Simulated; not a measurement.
# Ta2C: energy landscapes, part 2 of 2

This session takes Ta2C and sets out to disturb the structure and relax it again.

DFT PBEsol, scalar-relativistic, plane waves, PAW. The steps go on from the part before.

## 5. Relaxation of the disturbed structure

The input, input.yaml:

```yaml
crystal:
  lattice:
    - [3.0953006965, 0.0, 0.0]
    - [-1.5476503483, 2.6806090355, 0.0]
    - [0.0, 0.0, 4.9210802952]
  atoms:
    - { symbol: Ta, position: [0.341952827, 0.6758773554, 0.2494425019] }
    - { symbol: Ta, position: [0.6467602787, 0.3194739281, 0.7531816301] }
    - { symbol: C, position: [0.0112868943, 0.0046487165, -0.002624132] }
basis:
  ecutwfc: 420
kpoints:
  mp_grid: { grid: [12, 12, 8] }
hamiltonian:
  xc: pbesol
scf:
  occupations: { method: gaussian, width: 0.15 }
output:
  forces: true
  stress: true
  eigenvalues: true
relax:
  adjacent_minimum: "off"
  f_tol: 0.01
  max_steps: 80
  cell: { stress_tol: 0.1 }
```

Started as:

```sh
$ dft run input.yaml --threads 1 --pin off --max-ram 2560MiB --backend cpu --events-out ev --progress --plain --runs-dir out
```

What it wrote:

```text
Warning: RAYON_NUM_THREADS=1 ignored (pool sized by the plan → 1); use --threads N
Engine: dft, aarch64-unknown-linux-gnu
Pseudopotentials: kind: paw
Pseudopotential: Ta, paw, valence charge 13, recommended cutoff 420 eV (normal), Ta.paw
Pseudopotential: C, paw, valence charge 4, recommended cutoff 420 eV (normal), C.paw
Functional definition: PBEsol
  exchange = pbesol_x
  correlation = pbesol_c
Crystal: 3 atoms, lattice volume = 40.832 Å³
Basis set: ecut = 420 eV, 785 PW (Γ), exchange–correlation on 48×48×72 points (8 copies of the dense FFT grid, shifted against one another)
Bands: 19, of which v1, the nominal top of the filled ones, is band 15 counted from 1 (14 counted from 0)
Symmetry: 1 space group operations
Space group: P1 (ITA 1), of the structure as read, at distance tolerance 3.4e-5 Å
k-points: 580 of 1152 (time reversal used)
Non-local potential: Ta, projectors of the file, l = 0: 3, l = 1: 2, l = 2: 2, l = 3: 1
Non-local potential: C, projectors of the file, l = 0: 2, l = 1: 2, l = 2: 1
PAW form: soft (Blöchl's): semilocal exchange-correlation on the pseudo side does not see the compensation charge
PAW frozen core: Ta, regenerated for the run's functional, and the local potential with it (the file was generated under x = pbe(κ = 0.804, μ = 0.2195149727645171), c = pbe(β = 0.06672455060314922))
PAW frozen core: C, regenerated for the run's functional, and the local potential with it (the file was generated under x = pbe(κ = 0.804, μ = 0.2195149727645171), c = pbe(β = 0.06672455060314922))
PAW one-centre angular grid: Ta, 590 points (default); XC on 64 Gauss nodes
PAW one-centre angular grid: C, 110 points (default); XC on 64 Gauss nodes
Initial density: superposition of atomic densities (neutral atoms: chi_scale 0, normalization atom), corrected by the library's trained network
Initial wavefunctions: pseudopotential atomic-orbital guess
Functional: x = pbesol(κ = 0.804, μ = 0.12345679012345678), c = pbesol(β = 0.046)
SCF iter   1: F=—  HF=-19861.617972 eV  |F-HF|=—  |Δ(HF+E_count)|=         —  Δρ=5.82e-3  dr2=9.64e-3  ethr=1.77e-3  ⟨swp⟩=5.0  Hψ=49586  notcnv=0
preconditioner: auto → Kerker (q_TF=auto, 2.592 Å⁻¹)  [metal: Δε(μ)=0.002 eV  Ē_g=7.257 eV  σ=0.150 eV  W_gap=0.01  n_scr=10 (ndim 8)  ℏωp=21.7 eV  f_vac=0.000  D(μ)=0.60/eV (n_scr^D=2)]
SCF iter   2: F=—  HF=-19861.616001 eV  |F-HF|=—  |Δ(HF+E_count)|=   1.97e-3  Δρ=3.53e-3  dr2=3.76e-3  ethr=3.21e-5  ⟨swp⟩=1.0  Hψ=15749  notcnv=0
SCF iter   3: F=—  HF=-19861.615047 eV  |F-HF|=—  |Δ(HF+E_count)|=   9.54e-4  Δρ=4.40e-4  dr2=7.49e-5  ethr=1.25e-5  ⟨swp⟩=2.0  Hψ=12624  notcnv=0
SCF iter   4: F=—  HF=-19861.615026 eV  |F-HF|=—  |Δ(HF+E_count)|=   2.14e-5  Δρ=1.49e-4  dr2=8.48e-6  ethr=2.50e-7  ⟨swp⟩=2.0  Hψ=15061  notcnv=0
SCF iter   5: F=—  HF=-19861.615024 eV  |F-HF|=—  |Δ(HF+E_count)|=   2.10e-6  Δρ=2.81e-5  dr2=3.05e-7  ethr=2.83e-8  ⟨swp⟩=2.0  Hψ=14137  notcnv=0
SCF iter   6: F=-19861.615023 eV  HF=-19861.615023 eV  |F-HF|=1.77e-8  |Δ(HF+E_count)|=   6.43e-8  Δρ=8.10e-6  dr2=3.15e-8  ethr=3.33e-10  ⟨swp⟩=5.9  Hψ=47743  notcnv=0
SCF 1 converged in 6 iterations: F = -19861.615023 eV  dr2 = 3.15e-8
relax step   1: F+E_penalty+E_count = -19861.61502343 eV  Δ(F+E_penalty+E_count) = +0.000e0 eV  max|allowed force component| = 1.035e0 eV/Å  Δτ_max = 0.0000 Å  P = +2.313 GPa  Ω = 40.832 Å³  (6 SCF iters, dr2 threshold 1.00e-7 eV, accepted)
Crystal: 3 atoms, lattice volume = 38.545 Å³
Basis set: ecut = 420 eV, 745 PW (Γ), exchange–correlation on 48×48×72 points (8 copies of the dense FFT grid, shifted against one another)
Initial density: handed on by an earlier stage of this run
Initial wavefunctions: those handed on with the density
iter 1 solved again at ethr=9.76e-4 eV; its pass at ethr=3.10e-3 eV (dr2=2.93e-1 eV) is discarded
SCF iter   1: F=—  HF=-19861.421713 eV  |F-HF|=—  |Δ(HF+E_count)|=         —  Δρ=1.89e-2  dr2=2.97e-1  ethr=9.76e-4  ⟨swp⟩=1.0  Hψ=80149  notcnv=0
preconditioner: auto → none  [metal: Δε(μ)=0.010 eV  Ē_g=7.279 eV  σ=0.150 eV  W_gap=0.04  n_scr=8 (ndim 8)  ℏωp=22.4 eV  f_vac=0.000  D(μ)=0.77/eV (n_scr^D=2)]
SCF iter   2: F=—  HF=-19861.367164 eV  |F-HF|=—  |Δ(HF+E_count)|=   5.45e-2  Δρ=7.37e-3  dr2=4.05e-2  ethr=9.76e-4  ⟨swp⟩=2.1  Hψ=17982  notcnv=0
SCF iter   3: F=—  HF=-19861.357387 eV  |F-HF|=—  |Δ(HF+E_count)|=   9.78e-3  Δρ=4.02e-3  dr2=2.37e-3  ethr=1.35e-4  ⟨swp⟩=2.0  Hψ=17638  notcnv=0
SCF iter   4: F=—  HF=-19861.357237 eV  |F-HF|=—  |Δ(HF+E_count)|=   1.51e-4  Δρ=7.69e-4  dr2=6.88e-5  ethr=7.90e-6  ⟨swp⟩=2.2  Hψ=13515  notcnv=0
SCF iter   5: F=—  HF=-19861.357243 eV  |F-HF|=—  |Δ(HF+E_count)|=   6.20e-6  Δρ=9.87e-5  dr2=9.88e-7  ethr=2.29e-7  ⟨swp⟩=2.2  Hψ=17057  notcnv=0
SCF iter   6: F=-19861.357243 eV  HF=-19861.357243 eV  |F-HF|=1.00e-8  |Δ(HF+E_count)|=   1.81e-7  Δρ=1.01e-5  dr2=2.07e-8  ethr=1.00e-9  ⟨swp⟩=6.4  Hψ=53259  notcnv=0
SCF 2 converged in 6 iterations: F = -19861.357243 eV  dr2 = 2.07e-8
relax step   2: F+E_penalty+E_count = -19861.35724301 eV  Δ(F+E_penalty+E_count) = +2.578e-1 eV  max|allowed force component| = 2.467e0 eV/Å  Δτ_max = 0.1281 Å  P = +15.242 GPa  Ω = 38.545 Å³  energy of the carried Pulay correction = +2.758e-3 eV  (6 SCF iters, dr2 threshold 3.00e-7 eV, rejected (line search))
Crystal: 3 atoms, lattice volume = 41.053 Å³
Basis set: ecut = 420 eV, 793 PW (Γ), exchange–correlation on 48×48×72 points (8 copies of the dense FFT grid, shifted against one another)
iter 1 solved again at ethr=5.64e-4 eV; its pass at ethr=3.10e-3 eV (dr2=1.69e-1 eV) is discarded
SCF iter   1: F=—  HF=-19861.712968 eV  |F-HF|=—  |Δ(HF+E_count)|=         —  Δρ=1.38e-2  dr2=1.70e-1  ethr=5.64e-4  ⟨swp⟩=1.0  Hψ=79256  notcnv=0
preconditioner: auto → Kerker (q_TF=auto, 2.589 Å⁻¹)  [metal: Δε(μ)=0.039 eV  Ē_g=7.243 eV  σ=0.150 eV  W_gap=0.14  n_scr=10 (ndim 8)  ℏωp=21.7 eV  f_vac=0.000  D(μ)=0.62/eV (n_scr^D=2)]
SCF iter   2: F=—  HF=-19861.688700 eV  |F-HF|=—  |Δ(HF+E_count)|=   2.43e-2  Δρ=7.80e-3  dr2=5.80e-2  ethr=5.64e-4  ⟨swp⟩=1.1  Hψ=11086  notcnv=0
SCF iter   3: F=—  HF=-19861.673730 eV  |F-HF|=—  |Δ(HF+E_count)|=   1.50e-2  Δρ=1.99e-3  dr2=5.73e-3  ethr=1.93e-4  ⟨swp⟩=2.1  Hψ=13663  notcnv=0
SCF iter   4: F=—  HF=-19861.672436 eV  |F-HF|=—  |Δ(HF+E_count)|=   1.29e-3  Δρ=6.71e-4  dr2=1.92e-4  ethr=1.91e-5  ⟨swp⟩=2.0  Hψ=15321  notcnv=0
SCF iter   5: F=—  HF=-19861.672383 eV  |F-HF|=—  |Δ(HF+E_count)|=   5.29e-5  Δρ=8.99e-5  dr2=3.31e-6  ethr=6.39e-7  ⟨swp⟩=2.0  Hψ=15362  notcnv=0
SCF iter   6: F=—  HF=-19861.672379 eV  |F-HF|=—  |Δ(HF+E_count)|=   3.94e-6  Δρ=2.20e-5  dr2=3.88e-7  ethr=1.10e-8  ⟨swp⟩=2.0  Hψ=15446  notcnv=0
SCF iter   7: F=—  HF=-19861.672379 eV  |F-HF|=—  |Δ(HF+E_count)|=   1.76e-7  Δρ=6.39e-6  dr2=3.66e-8  ethr=1.29e-9  ⟨swp⟩=2.0  Hψ=14556  notcnv=0
SCF iter   8: F=—  HF=-19861.672379 eV  |F-HF|=—  |Δ(HF+E_count)|=   6.42e-9  Δρ=1.58e-6  dr2=1.15e-9  ethr=1.22e-10  ⟨swp⟩=2.0  Hψ=14547  notcnv=0
SCF iter   9: F=-19861.672379 eV  HF=-19861.672379 eV  |F-HF|=7.28e-12  |Δ(HF+E_count)|=  1.35e-10  Δρ=2.65e-7  dr2=2.44e-11  ethr=1.00e-12  ⟨swp⟩=5.0  Hψ=41270  notcnv=0
SCF 3 converged in 9 iterations: F = -19861.672379 eV  dr2 = 2.44e-11
relax step   3: F+E_penalty+E_count = -19861.67237906 eV  Δ(F+E_penalty+E_count) = -5.736e-2 eV  max|allowed force component| = 2.270e-1 eV/Å  Δτ_max = 0.0578 Å  P = -1.561 GPa  Ω = 41.053 Å³  energy of the carried Pulay correction = -2.587e-4 eV  (9 SCF iters, accepted)
Crystal: 3 atoms, lattice volume = 40.831 Å³
iter 1 solved again at ethr=8.09e-6 eV; its pass at ethr=3.10e-3 eV (dr2=2.43e-3 eV) is discarded
SCF iter   1: F=—  HF=-19861.679433 eV  |F-HF|=—  |Δ(HF+E_count)|=         —  Δρ=2.69e-3  dr2=2.50e-3  ethr=8.09e-6  ⟨swp⟩=1.7  Hψ=71140  notcnv=0
preconditioner: auto → Kerker (q_TF=auto, 2.592 Å⁻¹)  [metal: Δε(μ)=0.035 eV  Ē_g=7.210 eV  σ=0.150 eV  W_gap=0.13  n_scr=10 (ndim 8)  ℏωp=21.7 eV  f_vac=0.000  D(μ)=0.61/eV (n_scr^D=2)]
SCF iter   2: F=—  HF=-19861.678858 eV  |F-HF|=—  |Δ(HF+E_count)|=   5.75e-4  Δρ=1.46e-3  dr2=7.15e-4  ethr=8.09e-6  ⟨swp⟩=1.8  Hψ=11807  notcnv=0
SCF iter   3: F=—  HF=-19861.678605 eV  |F-HF|=—  |Δ(HF+E_count)|=   2.53e-4  Δρ=2.51e-4  dr2=3.09e-5  ethr=2.38e-6  ⟨swp⟩=2.0  Hψ=14117  notcnv=0
SCF iter   4: F=—  HF=-19861.678594 eV  |F-HF|=—  |Δ(HF+E_count)|=   1.12e-5  Δρ=6.77e-5  dr2=1.25e-6  ethr=1.03e-7  ⟨swp⟩=2.0  Hψ=14666  notcnv=0
SCF iter   5: F=-19861.678594 eV  HF=-19861.678594 eV  |F-HF|=9.05e-9  |Δ(HF+E_count)|=   2.16e-7  Δρ=7.24e-6  dr2=1.94e-8  ethr=1.00e-9  ⟨swp⟩=6.1  Hψ=50474  notcnv=0
SCF 4 converged in 5 iterations: F = -19861.678594 eV  dr2 = 1.94e-8
relax step   4: F+E_penalty+E_count = -19861.67859380 eV  Δ(F+E_penalty+E_count) = -6.215e-3 eV  max|allowed force component| = 3.415e-3 eV/Å  Δτ_max = 0.0166 Å  P = +0.032 GPa  Ω = 40.831 Å³  energy of the carried Pulay correction = +4.387e-7 eV  (5 SCF iters, dr2 threshold 3.00e-7 eV, accepted)
Crystal: 3 atoms, lattice volume = 40.837 Å³
iter 1 solved again at ethr=1.20e-7 eV; its pass at ethr=3.10e-3 eV (dr2=3.61e-5 eV) is discarded
SCF iter   1: F=—  HF=-19861.678796 eV  |F-HF|=—  |Δ(HF+E_count)|=         —  Δρ=4.27e-4  dr2=5.81e-5  ethr=1.20e-7  ⟨swp⟩=3.0  Hψ=71306  notcnv=0
preconditioner: auto → Kerker (q_TF=auto, 2.592 Å⁻¹)  [metal: Δε(μ)=0.048 eV  Ē_g=7.205 eV  σ=0.150 eV  W_gap=0.18  n_scr=10 (ndim 8)  ℏωp=21.7 eV  f_vac=0.000  D(μ)=0.61/eV (n_scr^D=2)]
SCF iter   2: F=—  HF=-19861.678777 eV  |F-HF|=—  |Δ(HF+E_count)|=   1.88e-5  Δρ=2.43e-4  dr2=2.01e-5  ethr=1.20e-7  ⟨swp⟩=1.0  Hψ=11188  notcnv=0
SCF iter   3: F=-19861.678769 eV  HF=-19861.678769 eV  |F-HF|=5.79e-8  |Δ(HF+E_count)|=   7.88e-6  Δρ=2.27e-5  dr2=1.61e-7  ethr=1.00e-9  ⟨swp⟩=4.4  Hψ=51671  notcnv=0
SCF 5 converged in 3 iterations: F = -19861.678769 eV  dr2 = 1.61e-7
relax step   5: F+E_penalty+E_count = -19861.67876919 eV  Δ(F+E_penalty+E_count) = -1.754e-4 eV  max|allowed force component| = 4.098e-4 eV/Å  Δτ_max = 0.0017 Å  P = -0.001 GPa  Ω = 40.837 Å³  energy of the carried Pulay correction = -6.121e-6 eV  (3 SCF iters, dr2 threshold 3.00e-7 eV, accepted)
Initial wavefunctions: pseudopotential atomic-orbital guess (no wavefunctions were taken with the density)
iter 1 solved again at ethr=8.55e-8 eV; its pass at ethr=3.10e-3 eV (dr2=2.56e-5 eV) is discarded
SCF iter   1: F=—  HF=-19861.678777 eV  |F-HF|=—  |Δ(HF+E_count)|=         —  Δρ=2.27e-5  dr2=1.60e-7  ethr=8.55e-8  ⟨swp⟩=3.4  Hψ=78457  notcnv=0
SCF iter   2: F=—  HF=-19861.678773 eV  |F-HF|=—  |Δ(HF+E_count)|=   3.93e-6  Δρ=1.42e-5  dr2=6.76e-8  ethr=5.33e-10  ⟨swp⟩=2.0  Hψ=16892  notcnv=0
SCF iter   3: F=—  HF=-19861.678773 eV  |F-HF|=—  |Δ(HF+E_count)|=   1.39e-8  Δρ=1.23e-6  dr2=4.29e-10  ethr=2.25e-10  ⟨swp⟩=2.7  Hψ=18604  notcnv=0
SCF iter   4: F=-19861.678773 eV  HF=-19861.678773 eV  |F-HF|=5.82e-11  |Δ(HF+E_count)|=  4.37e-11  Δρ=3.00e-7  dr2=5.86e-11  ethr=1.00e-12  ⟨swp⟩=5.8  Hψ=45821  notcnv=0
SCF 6 converged in 4 iterations: F = -19861.678773 eV  dr2 = 5.86e-11
relax step   6: F+E_penalty+E_count = -19861.67877329 eV  Δ(F+E_penalty+E_count) = -4.103e-6 eV  max|allowed force component| = 3.635e-4 eV/Å  Δτ_max = 0.0000 Å  P = -0.001 GPa  Ω = 40.837 Å³  stress off target by 1.22e-2 GPa  SCF on the basis re-selected at this cell (its energy is not comparable with the rows above)  (4 SCF iters)
basis re-selected at this cell: Δ(F+E_penalty+E_count) = -4.103e-6 eV, ΔP = -0.000 GPa vs the last step (what re-selecting the basis moved, of the pressure what is left beyond the Pulay correction that the steps carried, after the strain that the cell walked since its last selection, with what the two solves' SCF thresholds leave and, on support functions, any second-order correction that the steps lacked; it is no measure of the basis error at this ecutwfc). This SCF's stress stands 1.22e-2 GPa from its target on what of the cell is left free (relax.cell.stress_tol is 1.00e-1 GPa) and its largest allowed force component is 3.64e-4 eV/Å (relax.f_tol is 1.00e-2 eV/Å): within both
SCF converged after 4 iterations
Free energy (F): -19861.678773 eV
Harris-Foulkes:  -19861.678773 eV  (|F-HF|=5.82e-11)
Internal energy: -19861.671940 eV  (E = F + TS)
E sigma→0 (E₀):  -19861.675357 eV
Entropy (-TS):   -0.006833 eV (-2.278 meV/atom)
Fermi energy:    18.601129 eV
--- Per-component energies (eV) ---
  E_band       = -187.560111
  E_kinetic    = 822.511604
  E_local      = -1177.209180  (includes V_loc(G=0)·N_el)
  E_nonlocal   = 60.522534
  E_hartree    = 406.602085
  E_xc         = -483.406155
  E_vxc        = -469.159195  (∫ρ·V_xc dr)
  E_paw        = -16640.421197  (= ΣΔE_a)
  E_vpaw       = -237.430297  (= ΣTr[D̂ρ^β])
  E_aug_tail   = 0.000267  (compensation charges beyond the density's cutoff)
  E_ewald      = -2850.720291
  E_core_change = 0.448393  (= ΣΔE_core)
  E_smearing   = -0.006833  (= −TS)
  E_closure    = -0.000000  (closes the sum)
  Σ components = -19861.678773   (vs F -19861.678773, Δ=0.00e0)
--- Forces (eV/Å), atoms counted from 1 ---
  atom   1  Ta    -0.00006628    -0.00033934     0.00005914
  atom   2  Ta    -0.00029724     0.00016989     0.00022719
  atom   3  C      0.00036354     0.00016946    -0.00028616
  max |Σ_I F_I| component: 1.76e-7 eV/Å
--- Stress (GPa, compression-positive) ---
       -0.000755       0.004851       0.001227
        0.004851      -0.010121       0.000640
        0.001227       0.000640       0.008390
  P = ⅓ Tr σ = -0.0008 GPa (-0.008 kbar)
--- Band table (eV; the first three rows and the last of 580) ---
  k-point 0: bands = ["-49.1449", "-49.0728", "-16.1680", "-15.4510", "-15.4509", "-15.3345", "-15.3345", "-15.2503", "5.5844", "11.6975", "14.9667", "14.9673", "15.5853", "18.5700", "19.0934", "19.0941", "19.7147", "19.7153", "20.9709"]
  k-point 1: bands = ["-49.1422", "-49.0755", "-16.1355", "-15.4467", "-15.4466", "-15.3390", "-15.3389", "-15.2876", "5.6518", "11.5842", "14.9255", "14.9261", "15.6796", "18.3876", "18.9402", "18.9409", "19.8751", "19.8756", "21.2260"]
  k-point 2: bands = ["-49.1344", "-49.0834", "-16.0422", "-15.4343", "-15.4342", "-15.3922", "-15.3514", "-15.3514", "5.8236", "11.3046", "14.8338", "14.8344", "15.9501", "17.9660", "18.6280", "18.6288", "20.3870", "20.3874", "21.7166"]
  k-point 579: bands = ["-49.0707", "-49.0704", "-16.1386", "-16.1103", "-15.5448", "-15.5265", "-15.4973", "-15.4759", "7.2443", "11.7733", "13.9434", "14.9977", "16.0309", "17.4233", "17.5991", "20.1287", "20.1415", "22.9364", "23.4704"]
--- Relaxed structure (5 steps of the walk, 4 accepted, 1 SCFs on fresh bases) ---
  F+E_penalty+E_count = -19861.67877329 eV   max|allowed force component| = 3.635e-4 eV/Å   (the final SCF, on the basis selected at the relaxed cell)
  cell:  # Å, volume = 40.8369 Å³
    - [3.0952669744432155, -5.4006496602040615e-5, -2.4154831355788657e-5]
    - [-1.5476802582696336, 2.68070264707618, -2.5150691979531162e-5]
    - [-3.840268725854651e-5, -6.834361318501232e-5, 4.921640783736978]
  atoms:
    - { symbol: Ta, position: [0.3333431072853842, 0.6666830471711117, 0.252743352982878] }
    - { symbol: Ta, position: [0.6666621190706521, 0.33331916936060524, 0.7472544888640105] }
    - { symbol: C, position: [-5.22635603627108e-6, -2.2165317167934875e-6, 2.1581531118718466e-6] }
```

It took 5.2 min on 1 thread of Arm Neoverse V1, shared host; peak memory 0.7 GiB.

Relaxation path:

| step | energy from step 1 (eV/cell) | largest force component (eV/Å) | pressure (GPa) | volume (Å³) |
| --- | --- | --- | --- | --- |
| 1 | 0.0000 | 1.0347 | 2.31 | 40.83 |
| 2 | 0.2578 | 2.4671 | 15.24 | 38.55 |
| 3 | -0.0574 | 0.2270 | -1.56 | 41.05 |
| 4 | -0.0636 | 0.0034 | 0.03 | 40.83 |
| 5 | -0.0637 | 0.0004 | 0.00 | 40.84 |
| 6 | -0.0638 | 0.0004 | 0.00 | 40.84 |

Step 1 is the start. Step 6 repeats the geometry before it on a plane-wave basis chosen anew for that cell, so its energy need not be comparable with the rows above. Step 2 was tried and not accepted.

|  | before | after | change |
| --- | --- | --- | --- |
| a (Å) | 3.095 | 3.095 | 0.0 % |
| b (Å) | 3.095 | 3.095 | 0.0 % |
| c (Å) | 4.921 | 4.922 | 0.0 % |
| volume (Å³/atom) | 13.61 | 13.61 | 0.0 % |
| shortest distance (Å) | 2.085 | 2.177 | +4.4 % |
| space group (0.01 Å) | P1 | P-3m1 | changed |

## 6. Breaking the symmetry

All atoms moved at random, sigma 0.1 Å a component. Displacements in the unstrained cell, with the mean shift removed:

```
atom  ux (Å)  uy (Å)  uz (Å)
 Ta1   0.045  -0.052   0.032
 Ta2  -0.105  -0.064   0.063
  C3   0.060   0.116  -0.095
```

## 7. Single point of the disturbed structure

The input, input.yaml:

```yaml
crystal:
  lattice:
    - [3.0953006965, 0.0, 0.0]
    - [-1.5476503483, 2.6806090355, 0.0]
    - [0.0, 0.0, 4.9210802952]
  atoms:
    - { symbol: Ta, position: [0.3382563258, 0.6471417749, 0.2593876742] }
    - { symbol: Ta, position: [0.6207732298, 0.3095378834, 0.7599472946] }
    - { symbol: C, position: [0.0409704445, 0.0433203418, -0.0193349688] }
basis:
  ecutwfc: 420
kpoints:
  mp_grid: { grid: [12, 12, 8] }
hamiltonian:
  xc: pbesol
scf:
  occupations: { method: gaussian, width: 0.15 }
output:
  forces: true
  stress: true
  eigenvalues: true
```

Started as:

```sh
$ dft run input.yaml --threads 1 --pin off --max-ram 2560MiB --backend cpu --events-out ev --progress --plain --runs-dir out
```

What it wrote (excerpt; [...] marks lines left out):

```text
Warning: RAYON_NUM_THREADS=1 ignored (pool sized by the plan → 1); use --threads N
[...]
[... 4 set-up lines as earlier in the session ...]
[...]
Crystal: 3 atoms, lattice volume = 40.832 Å³
[...]
--- Stress (GPa, compression-positive) ---
       12.008441       5.156648     -11.143747
        5.156648       3.470961      -3.364394
      -11.143748      -3.364395       9.209197
  P = ⅓ Tr σ = 8.2295 GPa (82.295 kbar)
--- Band table (eV; the first three rows and the last of 580) ---
  k-point 0: bands = ["-49.1778", "-48.9775", "-16.1895", "-15.4772", "-15.4479", "-15.3757", "-15.2675", "-15.2230", "5.5794", "11.6055", "14.6035", "14.6902", "15.6746", "17.9961", "19.0042", "19.2868", "19.3278", "19.8357", "20.7926"]
[...]
```

Wall time 38 s (1 thread of Arm Neoverse V1, shared host); peak memory 0.66 GiB.

## 8. Relaxation of the disturbed structure

input.yaml: that of step 7 with these lines changed.

```diff
@@ -21 +21,5 @@
   eigenvalues: true
+relax:
+  adjacent_minimum: "off"
+  f_tol: 0.01
+  max_steps: 80
```

Started as:

```sh
$ dft run input.yaml --threads 1 --pin off --max-ram 2560MiB --backend cpu --events-out ev --progress --plain --runs-dir out
```

What it wrote (excerpt; [...] marks lines left out):

```text
Warning: output.stress: scf.convergence.dr2_threshold = 1e-7 eV (the SCF's general default) is looser than the 3e-10 eV advised for a printed stress (1e-10 eV for each atom of the cell: 3). What an SCF threshold leaves in a stress goes as its square root, and in the free energy as the [...]
Warning: RAYON_NUM_THREADS=1 ignored (pool sized by the plan → 1); use --threads N
[...]
[... 3 set-up lines as earlier in the session ...]
[...]
  k-point 0: bands = ["-49.1418", "-49.0696", "-16.1653", "-15.4480", "-15.4480", "-15.3314", "-15.3314", "-15.2470", "5.5868", "11.7000", "14.9693", "14.9693", "15.5885", "18.5736", "19.0965", "19.0966", "19.7169", "19.7173", "20.9733"]
[...]
--- Relaxed structure (6 steps of the walk, 5 accepted, 0 SCFs on fresh bases) ---
  F+E_penalty+E_count = -19861.67877412 eV   max|allowed force component| = 9.685e-4 eV/Å
  atoms:
    - { symbol: Ta, position: [0.33333608663402925, 0.6666780997866972, 0.25275933462410877] }
    - { symbol: Ta, position: [0.6666580786902321, 0.3333130801359526, 0.7472410380794111] }
    - { symbol: C, position: [5.834775738568018e-6, 8.820177350170598e-6, -3.727035199830981e-7] }
```

Run time: 4.3 min. Hardware: 1 thread of Arm Neoverse V1, shared host; peak memory 0.71 GiB.

Step by step:

```
step  E - E(step 1) (eV/cell)  largest force component (eV/Å)
   1                   0.0000                          3.7135
   2                  -0.6228                          1.3589
   3                  -0.7415                          0.0267
   4                  -0.7415                          0.0270
   5                  -0.7414                          0.0652
   6                  -0.7415                          0.0010
```

Step 1 is the start. Step 5 was tried and not accepted.

## 9. Summary of results

The summary covers parts 1 to 2. Changes of volume or cell count from the first structure of part 1.

```
                                                                           quantity                                      value
                    cost of the disturbance (symmetry broken, then relaxed, step 3)                              21.2 meV/atom
  end of the relaxation, from the reference (symmetry broken, then relaxed, step 3)                              -0.0 meV/atom
                          final space group (symmetry broken, then relaxed, step 3)  P-3m1 (tolerance 0.05 Å; reference P-3m1)
                              volume change (symmetry broken, then relaxed, step 3)                                    +0.01 %
                  cost of the disturbance (test of stability by relaxation, step 6)                             247.2 meV/atom
end of the relaxation, from the reference (test of stability by relaxation, step 6)                              -0.0 meV/atom
                        final space group (test of stability by relaxation, step 6)  P-3m1 (tolerance 0.05 Å; reference P-3m1)
```

In words: Symmetry broken, then relaxed, step 3: the relaxation returns to the undisturbed structure, within 1.5 meV/atom: a sign of a true local minimum against this disturbance. Test of stability by relaxation, step 6: it comes back to the reference (within 1.5 meV/atom), so the structure resists this disturbance. The runs treat Ta without spin-orbit coupling.
